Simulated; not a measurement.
**ClH9O12Si3Sn: single points with varied inputs**

Aim: run ClH9O12Si3Sn under a spread of inputs, and see what each costs and gives.

Method: the settings change from run to run; program: unnamed code, Gaussian basis.

### 1 The geometry

The structure was relaxed beforehand with PBE0-D4 in a triple-zeta def2 set. Sn takes a core potential in def2 sets; no spin-orbit term is included.

SMILES `O[Si](O)(O)[O][Sn]([Cl])([O][Si](O)(O)O)[O][Si](O)(O)O`, 26 atoms, charge 0, spin multiplicity 1.

Atoms are counted from 1 here; the program's logs count them from 0.

Bond lengths: O1–Si2 1.620 Å, O1–H18 0.958 Å, Si2–O3 1.655 Å, Si2–O4 1.611 Å, Si2–O5 1.637 Å, O3–H19 0.960 Å, O4–H20 0.971 Å, O5–Sn6 1.925 Å, Sn6–Cl7 2.287 Å, Sn6–O8 1.940 Å, Sn6–O13 1.913 Å, O8–Si9 1.628 Å, Si9–O10 1.650 Å, Si9–O11 1.624 Å, Si9–O12 1.619 Å, O10–H21 0.960 Å, O11–H22 0.958 Å, O12–H23 0.971 Å and more. Angles: Si2–O1–H18 118.6°, O1–Si2–O3 107.1°, O1–Si2–O4 111.5°, O1–Si2–O5 110.5°, O3–Si2–O4 108.1°, O3–Si2–O5 108.0°, O4–Si2–O5 111.4°, Si2–O3–H19 116.7°, Si2–O4–H20 118.1°, Si2–O5–Sn6 127.1°, O5–Sn6–Cl7 109.2°, O5–Sn6–O8 109.0°, O5–Sn6–O13 109.3°, Cl7–Sn6–O8 111.5°, Cl7–Sn6–O13 113.7°, O8–Sn6–O13 104.0°, Sn6–O8–Si9 137.8°, O8–Si9–O10 104.2° and more.

### 2 B3LYP/def2-SVPD

Set apart from the defaults: atoms shaken by 0.15 Å, a grid of angular degree 23, finite nuclei, a point charge of -1.00 e beside it, D4 dispersion, high accuracy.

in.yaml

```yaml
crystal:
  periodic: [false, false, false]
  atoms:
    - {symbol: O, position_ang: [-1.721636, 4.254183, 0.452749]}
    - {symbol: Si, position_ang: [-1.371686, 2.675879, 0.055644]}
    - {symbol: O, position_ang: [-2.247889, 1.681565, 1.104299]}
    - {symbol: O, position_ang: [-2.267665, 2.213057, -1.230857]}
    - {symbol: O, position_ang: [0.173981, 1.933092, 0.017317]}
    - {symbol: Sn, position_ang: [0.619279, 0.359124, 0.702975]}
    - {symbol: Cl, position_ang: [0.719744, 0.556921, 3.107022]}
    - {symbol: O, position_ang: [0.071259, -1.053951, 0.127864]}
    - {symbol: Si, position_ang: [-1.464935, -1.514904, -0.333659]}
    - {symbol: O, position_ang: [-2.043069, -0.402230, -1.784288]}
    - {symbol: O, position_ang: [-1.863356, -3.098250, -0.511771]}
    - {symbol: O, position_ang: [-2.476903, -1.020443, 0.919017]}
    - {symbol: O, position_ang: [2.583161, 0.365497, 0.118249]}
    - {symbol: Si, position_ang: [3.088545, -1.018950, -0.379331]}
    - {symbol: O, position_ang: [2.366865, -2.106651, -1.447933]}
    - {symbol: O, position_ang: [4.788904, -1.094546, -0.851556]}
    - {symbol: O, position_ang: [3.442175, -1.698878, 1.358262]}
    - {symbol: H, position_ang: [-1.226144, 4.874724, -0.281090]}
    - {symbol: H, position_ang: [-2.027313, 2.104491, 2.385737]}
    - {symbol: H, position_ang: [-2.061871, 1.130070, -1.700128]}
    - {symbol: H, position_ang: [-2.874689, -1.034016, -2.036212]}
    - {symbol: H, position_ang: [-1.791426, -3.815855, 0.433406]}
    - {symbol: H, position_ang: [-2.475114, 0.020871, 1.151039]}
    - {symbol: H, position_ang: [1.507177, -1.757875, -1.282230]}
    - {symbol: H, position_ang: [4.698449, -0.639971, -1.986644]}
    - {symbol: H, position_ang: [3.611989, -2.442258, 1.168233]}
basis:
  gaussian: {orbitals: def2-SVPD, final_grid: {core_spheres: 8, valence_spheres: 7, degree: 23}, nuclear_model: gaussian, point_charges: [{charge: -1.00, position_ang: [9.524, 0.774, 0.706]}]}
hamiltonian: {xc: {name: B3LYP}, dispersion: d4}
accuracy: high
```

Started as:

```
$ dft run in.yaml --threads 11 --pin off --events-out ev --progress --plain --max-ram 174080MiB --backend cuda --devices 0, --max-vram 75GiB
```

Standard output:

```text
Functional definition: B3LYP
  name "B3LYP"
  cite "Stephens, Devlin, Chabalowski & Frisch, J. Phys. Chem. 98, 11623 (1994) doi:10.1021/j100096a001"
  cite "Becke, Phys. Rev. A 38, 3098 (1988) doi:10.1103/PhysRevA.38.3098"
  cite "Lee, Yang & Parr, Phys. Rev. B 37, 785 (1988) doi:10.1103/PhysRevB.37.785"
  cite "Vosko, Wilk & Nusair, Can. J. Phys. 58, 1200 (1980) doi:10.1139/p80-159"
  parameter a0 = 0.2
  parameter ax = 0.72
  parameter ac = 0.81
  exchange = (1 - a0 - ax)*slater_x + ax*b88_x + a0*exact_x
  correlation = (1 - ac)*vwn_rpa_c + ac*lyp_c
9392 factors; integrals over basis functions are off by at most 3.6e-8 eV
mean field evaluation 1: about -66625.5283 eV, gradient 1.8e2 eV
mean field evaluation 2: about -66421.3460 eV, gradient 3.4e2 eV
mean field evaluation 4: about -66678.1461 eV, gradient 2.0e1 eV
mean field evaluation 8: about -66678.8723 eV, gradient 1.4e0 eV
mean field evaluation 16: about -66679.3301 eV, gradient 3.6e-3 eV
mean field -66679.33008096 eV, -2450.4201836020 hartree, gradient 4.5e-8 eV, S^2 0.000000; 0 other end points of the search recorded, 0 dependent functions left out
reference -66679.33015456 eV, -2450.4201863067 hartree; 93, 93 occupied and 386, 386 virtual orbitals, 9392 factors
Total energy: -66681.10609431 eV, -2450.4854508887 hartree
```

Run time: 8.5 s. Hardware: 1 × H100 with 11 threads of AMD EPYC 7R13, shared host.

### 3 RPBE/STO-3G

This run has D3(BJ) dispersion.

in.yaml

```yaml
crystal:
  periodic: [false, false, false]
  atoms:
    - {symbol: O, position_ang: [-1.754001, 4.145222, 0.340482]}
    - {symbol: Si, position_ang: [-1.550538, 2.558541, 0.084699]}
    - {symbol: O, position_ang: [-2.276083, 1.766645, 1.344013]}
    - {symbol: O, position_ang: [-2.261121, 2.085389, -1.281536]}
    - {symbol: O, position_ang: [0.041100, 2.175489, 0.095206]}
    - {symbol: Sn, position_ang: [0.844910, 0.571097, 0.792388]}
    - {symbol: Cl, position_ang: [0.747269, 0.612198, 3.077422]}
    - {symbol: O, position_ang: [-0.087882, -0.968279, 0.068685]}
    - {symbol: Si, position_ang: [-1.626210, -1.429983, -0.196599]}
    - {symbol: O, position_ang: [-2.022682, -0.710999, -1.627987]}
    - {symbol: O, position_ang: [-1.725209, -3.035184, -0.419758]}
    - {symbol: O, position_ang: [-2.618182, -1.014339, 1.013665]}
    - {symbol: O, position_ang: [2.620578, 0.401776, 0.101682]}
    - {symbol: Si, position_ang: [3.368941, -1.004592, -0.278479]}
    - {symbol: O, position_ang: [2.510203, -1.840829, -1.385577]}
    - {symbol: O, position_ang: [4.840269, -0.733919, -0.906473]}
    - {symbol: O, position_ang: [3.516977, -1.782037, 1.146785]}
    - {symbol: H, position_ang: [-1.298041, 4.763569, -0.231025]}
    - {symbol: H, position_ang: [-2.123319, 2.121923, 2.222801]}
    - {symbol: H, position_ang: [-2.147218, 1.162009, -1.560584]}
    - {symbol: H, position_ang: [-2.790543, -1.074194, -2.075249]}
    - {symbol: H, position_ang: [-1.917035, -3.573169, 0.349650]}
    - {symbol: H, position_ang: [-2.674646, -0.072328, 1.242081]}
    - {symbol: H, position_ang: [1.567984, -1.930546, -1.209591]}
    - {symbol: H, position_ang: [4.882459, -0.548130, -1.845459]}
    - {symbol: H, position_ang: [3.932010, -2.645329, 1.138748]}
basis:
  gaussian: {orbitals: STO-3G}
hamiltonian: {xc: {name: RPBE}, dispersion: d3bj}
output: {forces: true}
```

Started as:

```
$ dft run in.yaml --threads 11 --pin off --events-out ev --progress --plain --max-ram 174080MiB --backend cpu
```

Standard output (excerpt; [...] marks lines left out):

```text
Functional definition: RPBE
  name "RPBE"
  cite "Hammer, Hansen & Nørskov, Phys. Rev. B 59, 7413 (1999) doi:10.1103/PhysRevB.59.7413"
  cite "Perdew, Burke & Ernzerhof, Phys. Rev. Lett. 77, 3865 (1996) doi:10.1103/PhysRevLett.77.3865"
[...]
1778 factors; integrals over basis functions are off by at most 5.1e-5 eV
[...]
mean field -222435.48009695 eV, -8174.3531213791 hartree, gradient 5.6e-5 eV, S^2 0.000000; 0 other end points of the search recorded, 0 dependent functions left out
[...]
reference -222435.48014326 eV, -8174.3531230814 hartree; 107, 107 occupied and 25, 25 virtual orbitals, 1778 factors
Total energy: -222440.21342022 eV, -8174.5270678012 hartree
Atom 0 at    -1.754001     4.145222     0.340482 Å, force    -2.471789     0.145962     2.979075 eV/Å
Atom 1 at    -1.550538     2.558541     0.084699 Å, force     1.092721    -0.697475     0.181466 eV/Å
[...]
Atom 16 at     3.516977    -1.782037     1.146785 Å, force    -1.555147     2.621221     2.527621 eV/Å
Atom 17 at    -1.298041     4.763569    -0.231025 Å, force     1.863817     1.761559    -2.382101 eV/Å
Atom 18 at    -2.123319     2.121923     2.222801 Å, force     0.751532     1.557915     2.896745 eV/Å
Atom 19 at    -2.147218     1.162009    -1.560584 Å, force     0.634339    -3.802270    -0.454098 eV/Å
Atom 20 at    -2.790543    -1.074194    -2.075249 Å, force    -2.736609    -1.590826    -1.240894 eV/Å
Atom 21 at    -1.917035    -3.573169     0.349650 Å, force    -0.688706    -1.426551     3.113225 eV/Å
Atom 22 at    -2.674646    -0.072328     1.242081 Å, force     0.343804     3.738345     0.415936 eV/Å
Atom 23 at     1.567984    -1.930546    -1.209591 Å, force    -3.420357     0.047022     1.207146 eV/Å
Atom 24 at     4.882459    -0.548130    -1.845459 Å, force    -0.422641     0.646023    -3.478757 eV/Å
Atom 25 at     3.932010    -2.645329     1.138748 Å, force     1.640556    -3.083528    -0.586449 eV/Å
Dipole moment:    -0.121863    -0.085695    -0.517396 e Å
```

It took 1.9 s on 11 threads of AMD EPYC 7R13, shared host.

Largest force 4.371 eV/Å, dipole 2.59 D.

### 4 B2GP-PLYP/x2c-TZVPPall

This run has atoms shaken by 0.08 Å.

in.yaml

```yaml
crystal:
  periodic: [false, false, false]
  atoms:
    - {symbol: O, position_ang: [-1.568971, 4.188753, 0.463737]}
    - {symbol: Si, position_ang: [-1.487655, 2.673311, 0.055113]}
    - {symbol: O, position_ang: [-2.271491, 1.790842, 1.382809]}
    - {symbol: O, position_ang: [-2.186315, 2.034576, -1.252111]}
    - {symbol: O, position_ang: [0.188226, 2.245068, -0.034647]}
    - {symbol: Sn, position_ang: [0.846297, 0.664723, 0.917957]}
    - {symbol: Cl, position_ang: [0.681082, 0.639683, 3.047477]}
    - {symbol: O, position_ang: [-0.104376, -0.986568, -0.095018]}
    - {symbol: Si, position_ang: [-1.828170, -1.418222, -0.142721]}
    - {symbol: O, position_ang: [-2.020955, -0.687231, -1.603199]}
    - {symbol: O, position_ang: [-1.841214, -2.948501, -0.534825]}
    - {symbol: O, position_ang: [-2.627607, -0.960199, 0.851653]}
    - {symbol: O, position_ang: [2.608554, 0.413201, 0.160657]}
    - {symbol: Si, position_ang: [3.353308, -1.082418, -0.407926]}
    - {symbol: O, position_ang: [2.522784, -1.806541, -1.365455]}
    - {symbol: O, position_ang: [4.743253, -0.754105, -0.940094]}
    - {symbol: O, position_ang: [3.498676, -1.936408, 1.316039]}
    - {symbol: H, position_ang: [-1.260449, 4.757354, -0.137602]}
    - {symbol: H, position_ang: [-2.185876, 2.115984, 2.280194]}
    - {symbol: H, position_ang: [-2.129796, 1.203368, -1.473195]}
    - {symbol: H, position_ang: [-2.807968, -1.104164, -2.001999]}
    - {symbol: H, position_ang: [-1.953196, -3.581284, 0.378749]}
    - {symbol: H, position_ang: [-2.756764, -0.080598, 1.299603]}
    - {symbol: H, position_ang: [1.528786, -1.997955, -1.306132]}
    - {symbol: H, position_ang: [4.899714, -0.631471, -1.666366]}
    - {symbol: H, position_ang: [3.840669, -2.556651, 1.143757]}
basis:
  gaussian: {orbitals: x2c-TZVPPall}
hamiltonian: {xc: {name: B2GP-PLYP}}
```

Started as:

```
$ dft run in.yaml --threads 11 --pin off --events-out ev --progress --plain --max-ram 174080MiB --backend cuda --devices 0, --max-vram 75GiB
```

Standard output (excerpt; [...] marks lines left out):

```text
Functional definition: B2GP-PLYP
  name "B2GP-PLYP"
  cite "Karton, Tarnopolsky, Lamère, Schatz & Martin, J. Phys. Chem. A 112, 12868 (2008) doi:10.1021/jp801805p"
  cite "Becke, Phys. Rev. A 38, 3098 (1988) doi:10.1103/PhysRevA.38.3098"
  cite "Lee, Yang & Parr, Phys. Rev. B 37, 785 (1988) doi:10.1103/PhysRevB.37.785"
[...]
4683 factors; integrals over basis functions are off by at most 1.5e-3 eV
[...]
mean field -228968.27597995 eV, -8414.4289419913 hartree, gradient 5.8e-6 eV, S^2 0.000000; 0 other end points of the search recorded, 0 dependent functions left out
50 core orbitals not correlated: weight in the atoms' cores, before any rotation towards them, 1.000 or more for the frozen orbitals, at most 0.000 for the correlated occupied ones
reference -228968.27618052 eV, -8414.4289493621 hartree; 57, 57 occupied and 619, 619 virtual orbitals, 4683 factors
second order -115.53385296 eV of doubles, -0.00000000 eV of singles
Total energy: -229009.86836758 eV, -8415.9574340445 hartree
Relativity: scalar
```

Wall time 11 s (1 × H100 with 11 threads of AMD EPYC 7R13, shared host); peak host memory 4.9 GiB.

### 5 wB97X/def2-TZVP

This run has multiplicity 3, restricted open-shell orbitals, coordinates scaled by 1.05, a grid of angular degree 47, a point charge of 0.50 e beside it.

in.yaml

```yaml
crystal:
  periodic: [false, false, false]
  atoms:
    - {symbol: O, position_ang: [-1.841701, 4.352483, 0.357506]}
    - {symbol: Si, position_ang: [-1.628065, 2.686468, 0.088934]}
    - {symbol: O, position_ang: [-2.389887, 1.854977, 1.411214]}
    - {symbol: O, position_ang: [-2.374177, 2.189658, -1.345613]}
    - {symbol: O, position_ang: [0.043156, 2.284264, 0.099966]}
    - {symbol: Sn, position_ang: [0.887155, 0.599652, 0.832008]}
    - {symbol: Cl, position_ang: [0.784632, 0.642808, 3.231293]}
    - {symbol: O, position_ang: [-0.092276, -1.016693, 0.072119]}
    - {symbol: Si, position_ang: [-1.707520, -1.501483, -0.206429]}
    - {symbol: O, position_ang: [-2.123816, -0.746549, -1.709386]}
    - {symbol: O, position_ang: [-1.811470, -3.186943, -0.440746]}
    - {symbol: O, position_ang: [-2.749091, -1.065055, 1.064348]}
    - {symbol: O, position_ang: [2.751607, 0.421864, 0.106767]}
    - {symbol: Si, position_ang: [3.537388, -1.054821, -0.292403]}
    - {symbol: O, position_ang: [2.635713, -1.932870, -1.454856]}
    - {symbol: O, position_ang: [5.082282, -0.770615, -0.951797]}
    - {symbol: O, position_ang: [3.692826, -1.871139, 1.204124]}
    - {symbol: H, position_ang: [-1.362943, 5.001748, -0.242577]}
    - {symbol: H, position_ang: [-2.229485, 2.228019, 2.333941]}
    - {symbol: H, position_ang: [-2.254579, 1.220109, -1.638613]}
    - {symbol: H, position_ang: [-2.930070, -1.127904, -2.179011]}
    - {symbol: H, position_ang: [-2.012887, -3.751828, 0.367132]}
    - {symbol: H, position_ang: [-2.808378, -0.075945, 1.304185]}
    - {symbol: H, position_ang: [1.646384, -2.027073, -1.270071]}
    - {symbol: H, position_ang: [5.126582, -0.575537, -1.937732]}
    - {symbol: H, position_ang: [4.128610, -2.777596, 1.195685]}
basis:
  gaussian: {orbitals: def2-TZVP, final_grid: {core_spheres: 20, valence_spheres: 16, degree: 47}, point_charges: [{charge: 0.50, position_ang: [8.280, -0.102, -0.245]}]}
magnetization: {spin_polarized: false, initial_magnetization: 2}
hamiltonian: {xc: {name: wB97X}}
output: {forces: true}
```

Launched as before.

Standard output (excerpt; [...] marks lines left out):

```text
Functional definition: wB97X
  name "wB97X"
  cite "Chai & Head-Gordon, J. Chem. Phys. 128, 084106 (2008) doi:10.1063/1.2834918"
  cite "Becke, J. Chem. Phys. 107, 8554 (1997) doi:10.1063/1.475007"
[...]
  # The coefficients of nought are those of the uniform gas.
[...]
      + exact_x_lr(omega)
[...]
      + integral(e_c_pw_opposite_spin*poly(b97_u_opposite, 1, cos1, cos2, cos3, cos4))
3659 factors; their error is unknown
786 factors; integrals over basis functions are off by at most 1.6e-5 eV
[...]
mean field -66719.42012974 eV, -2451.8934657206 hartree, gradient 8.1e-6 eV, S^2 2.000000; 14 other end points of the search recorded, 0 dependent functions left out
[...]
reference -66719.42007092 eV, -2451.8934635592 hartree; 94, 92 occupied and 530, 532 virtual orbitals, 3659 factors
Total energy: -66719.42007092 eV, -2451.8934635592 hartree
[...]
Atom 16 at     3.692826    -1.871139     1.204124 Å, force     0.927616    -0.819587    -1.924659 eV/Å
Atom 17 at    -1.362943     5.001748    -0.242577 Å, force    -0.964738    -1.436691     1.174760 eV/Å
Atom 18 at    -2.229485     2.228019     2.333941 Å, force    -0.262638    -0.711389    -1.886688 eV/Å
Atom 19 at    -2.254579     1.220109    -1.638613 Å, force    -0.244747     1.398410     0.620176 eV/Å
Atom 20 at    -2.930070    -1.127904    -2.179011 Å, force     1.717874     0.694796     1.121119 eV/Å
Atom 21 at    -2.012887    -3.751828     0.367132 Å, force     0.426199     1.401446    -1.657849 eV/Å
Atom 22 at    -2.808378    -0.075945     1.304185 Å, force     0.276863    -2.186700    -0.620996 eV/Å
Atom 23 at     1.646384    -2.027073    -1.270071 Å, force     2.051382     0.348547    -0.156573 eV/Å
Atom 24 at     5.126582    -0.575537    -1.937732 Å, force    -0.443895    -0.489083     2.130916 eV/Å
Atom 25 at     4.128610    -2.777596     1.195685 Å, force    -0.992632     1.953041    -0.151285 eV/Å
Dipole moment:    -1.242472     0.774136    -0.444032 e Å
```

Run time: 37 s. Hardware: 1 × H100 with 11 threads of AMD EPYC 7R13, shared host; peak host memory 2.5 GiB.

Largest force 4.310 eV/Å, dipole 7.35 D.

### 6 B2PLYP/def2-TZVPP

Set apart from the defaults: multiplicity 3, atoms shaken by 0.15 Å, a grid of angular degree 47.

in.yaml

```yaml
crystal:
  periodic: [false, false, false]
  atoms:
    - {symbol: O, position_ang: [-1.650915, 4.429732, 0.370129]}
    - {symbol: Si, position_ang: [-1.810924, 2.458697, -0.095139]}
    - {symbol: O, position_ang: [-2.412817, 1.920214, 1.363857]}
    - {symbol: O, position_ang: [-2.296949, 2.310672, -1.282645]}
    - {symbol: O, position_ang: [0.145200, 2.260529, 0.046052]}
    - {symbol: Sn, position_ang: [0.859122, 0.623884, 0.742536]}
    - {symbol: Cl, position_ang: [0.568537, 0.791759, 3.477380]}
    - {symbol: O, position_ang: [0.191348, -1.204771, 0.008276]}
    - {symbol: Si, position_ang: [-1.523695, -1.755766, -0.224799]}
    - {symbol: O, position_ang: [-2.092705, -0.710734, -1.669444]}
    - {symbol: O, position_ang: [-1.748498, -2.983931, -0.538460]}
    - {symbol: O, position_ang: [-2.546633, -0.876692, 1.154764]}
    - {symbol: O, position_ang: [2.661254, 0.483000, 0.060589]}
    - {symbol: Si, position_ang: [3.372603, -0.998330, -0.463485]}
    - {symbol: O, position_ang: [2.300850, -2.032949, -1.395772]}
    - {symbol: O, position_ang: [4.914890, -0.638581, -0.985746]}
    - {symbol: O, position_ang: [3.398199, -1.912005, 1.071589]}
    - {symbol: H, position_ang: [-1.419077, 4.656278, -0.187057]}
    - {symbol: H, position_ang: [-2.320162, 2.145475, 1.930546]}
    - {symbol: H, position_ang: [-2.040257, 1.079269, -1.355125]}
    - {symbol: H, position_ang: [-2.961195, -1.323787, -2.024266]}
    - {symbol: H, position_ang: [-1.954893, -3.437705, 0.217783]}
    - {symbol: H, position_ang: [-2.447735, 0.155303, 1.113951]}
    - {symbol: H, position_ang: [1.411678, -2.150706, -1.169618]}
    - {symbol: H, position_ang: [4.642402, -0.506236, -1.763654]}
    - {symbol: H, position_ang: [3.825731, -2.784502, 0.942313]}
basis:
  gaussian: {orbitals: def2-TZVPP, final_grid: {core_spheres: 20, valence_spheres: 16, degree: 47}}
magnetization: {spin_polarized: true, initial_magnetization: 2}
hamiltonian: {xc: {name: B2PLYP}}
output: {forces: true}
```

Launched as before.

Standard output (excerpt; [...] marks lines left out):

```text
Functional definition: B2PLYP
  name "B2PLYP"
  cite "Grimme, J. Chem. Phys. 124, 034108 (2006) doi:10.1063/1.2148954"
  cite "Becke, Phys. Rev. A 38, 3098 (1988) doi:10.1103/PhysRevA.38.3098"
  cite "Lee, Yang & Parr, Phys. Rev. B 37, 785 (1988) doi:10.1103/PhysRevB.37.785"
[...]
4591 factors; integrals over basis functions are off by at most 1.1e-3 eV
[...]
mean field -66630.75584129 eV, -2448.6351132191 hartree, gradient 4.2e-8 eV, S^2 2.013863; 6 other end points of the search recorded, 0 dependent functions left out
36 core orbitals not correlated: weight in the atoms' cores, before any rotation towards them, 0.999 or more for the frozen orbitals, at most 0.000 for the correlated occupied ones
reference -66630.75612319 eV, -2448.6351235785 hartree; 58, 56 occupied and 622, 624 virtual orbitals, 4591 factors
second order -122.52099227 eV of doubles, -0.00000000 eV of singles
[...]
Atom 16 at     3.398199    -1.912005     1.071589 Å, force     0.954620     0.692681    -2.403453 eV/Å
Atom 17 at    -1.419077     4.656278    -0.187057 Å, force    20.664787    20.734100   -49.029497 eV/Å
Atom 18 at    -2.320162     2.145475     1.930546 Å, force    10.691535    25.949240    64.360643 eV/Å
Atom 19 at    -2.040257     1.079269    -1.355125 Å, force    -1.565272     2.445423    -1.401410 eV/Å
Atom 20 at    -2.961195    -1.323787    -2.024266 Å, force     3.402822     3.099769     1.247947 eV/Å
Atom 21 at    -1.954893    -3.437705     0.217783 Å, force    -1.095555    -3.675895     2.457089 eV/Å
Atom 22 at    -2.447735     0.155303     1.113951 Å, force    -0.227812    -2.747642     0.238648 eV/Å
Atom 23 at     1.411678    -2.150706    -1.169618 Å, force    -1.892219     0.467793     1.146620 eV/Å
Atom 24 at     4.642402    -0.506236    -1.763654 Å, force    -1.622211     2.297179   -10.958581 eV/Å
Atom 25 at     3.825731    -2.784502     0.942313 Å, force    -0.467235     0.813827     0.154258 eV/Å
Dipole moment:    -0.818028    -1.379324     0.042603 e Å
```

Run time: 49 s. Hardware: 1 × H100 with 11 threads of AMD EPYC 7R13, shared host; peak host memory 12 GiB.

Largest force 72.111 eV/Å, dipole 7.71 D, ⟨S²⟩ 2.014.

(Continued in part 2 of 2.)
